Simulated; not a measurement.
# SbPbBrO2: one candidate structure, part 3 of 3

Where does SbPbBrO2 go from the start given, structure listed in a database for this formula (Cmcm, No. 63)?

DFT PBE, scalar-relativistic, plane waves, PAW. Earlier steps stand in the parts before.

**4. The same system, input altered**

input.yaml reads:

```yaml
crystal:
  lattice:
    - [2.8741713455, -6.5442378959, 0.0]
    - [2.8741713455, 6.5442378959, 0.0]
    - [0.0, 0.0, 5.5607442967]
  atoms:
    - { symbol: Sb, position: [0.9251035249, 0.0748964751, 0.75] }
    - { symbol: Sb, position: [0.0748964751, 0.9251035249, 0.25] }
    - { symbol: Pb, position: [0.6105977741, 0.3894022259, 0.75] }
    - { symbol: Pb, position: [0.3894022259, 0.6105977741, 0.25] }
    - { symbol: Br, position: [0.2567340855, 0.7432659145, 0.75] }
    - { symbol: Br, position: [0.7432659145, 0.2567340855, 0.25] }
    - { symbol: O, position: [0.2257584659, 0.2257584659, 0.5] }
    - { symbol: O, position: [0.7742415341, 0.7742415341, 0.5] }
    - { symbol: O, position: [0.7742415341, 0.7742415341, 0.0] }
    - { symbol: O, position: [0.2257584659, 0.2257584659, 0.0] }
basis:
  ecutwfc: 420
  precision: f64
kpoints:
  mp_grid: { grid: [6, 6, 6] }
hamiltonian:
  xc: pbe
scf:
  occupations: { method: gaussian, width: 0.02 }
  eigensolver: { kind: davidson }
output:
  forces: true
  eigenvalues: true
  stress: true
total_charge: 1
```

Started as:

```
dft run input.yaml --threads 1 --pin off --max-ram 2560MiB --backend cpu --events-out ev --progress --plain --runs-dir out
```

What it wrote (excerpt; [...] marks lines left out):

```text
Warning: RAYON_NUM_THREADS=1 ignored (pool sized by the plan → 1); use --threads N
[...]
Pseudopotentials: kind: paw
Pseudopotential: Sb, paw, valence charge 15, recommended cutoff 420 eV (normal), Sb.paw
Pseudopotential: Pb, paw, valence charge 14, recommended cutoff 420 eV (normal), Pb.paw
Pseudopotential: Br, paw, valence charge 7, recommended cutoff 420 eV (normal), Br.paw
Pseudopotential: O, paw, valence charge 6, recommended cutoff 420 eV (normal), O.paw
[...]
  atom   5  Br     0.00000000     0.01141810     0.00000000
  atom   6  Br     0.00000000    -0.01141810     0.00000000
  atom   7  O     -0.25114840    -0.00000000    -0.00000000
  atom   8  O      0.25114840     0.00000000    -0.00000000
[...]
--- Stress (GPa, compression-positive) ---
       -1.411852       0.000000       0.000000
        0.000000      -0.490041       0.000000
        0.000000       0.000000      -1.619977
  P = ⅓ Tr σ = -1.1740 GPa (-11.740 kbar)
--- Band table (eV; the first three rows and the last of 52) ---
[...]
```

Wall time 21 s (1 thread of AMD EPYC 9R45 (Zen 5), shared host); peak memory 0.77 GiB.

**5. A look at that input**

This run ends as converged. Convergence says nothing about whether the input makes sense.

In the input, total_charge is 1. With this charge the calculation describes a differently charged system.

The way back: delete total_charge (the default then holds).

| run | ending | energy change | pressure (GPa) | gap (eV) | force (eV/Å) | cycles | time |
| --- | --- | --- | --- | --- | --- | --- | --- |
| step 3 | converged | - | 0.0 | 1.97 | 0.00 | - | 86 s |
| altered | converged | not comparable | -1.2 | 0.00 | 0.54 | 11 | 21 s |

A change of charge puts the total energy on another scale; the pressure goes from 0.0 to -1.2 GPa, the Fermi level moves into a band, so no gap parts filled from empty levels (it was 1.97 eV) and the largest force goes from 0.00 to 0.54 eV/Å. A charged periodic cell is neutralised by a uniform background, so its energy and pressure also depend on the cell's size.

**6. Results**

The summary covers parts 1 to 3. Changes of volume or cell count from the first structure of part 1.

Formation energies count from the elements, computed with the same settings in runs not shown here.

```
                          quantity                                                                       value
               cell (conventional)  a = 5.748 Å, b = 13.088 Å, c = 5.561 Å, α = 90.00°, β = 90.00°, γ = 90.00°
                       space group                                                               Cmcm (No. 63)
                            volume                                                               20.92 Å³/atom
                   gap on the mesh                                                                     1.97 eV
formation energy from the elements                                                              -1.211 eV/atom
```

What this shows: The space group stayed Cmcm, and from the first guess the volume went from 20.72 to 20.92 Å³/atom. With -1.21 eV/atom it lies under the elements, which doesn't yet make it stable against other compounds of them. These runs have no spin-orbit coupling; with Pb, Sb it would split and shift bands.

These are semilocal Kohn-Sham gaps, which aren't the measured quantity. Such gaps usually fall short of the measured ones; spin-orbit coupling, left out here, narrows gaps with Pb, Sb, so the two errors partly cancel. The cell is layered and no dispersion term is used, so the spacing and stiffness across the layers are uncertain.
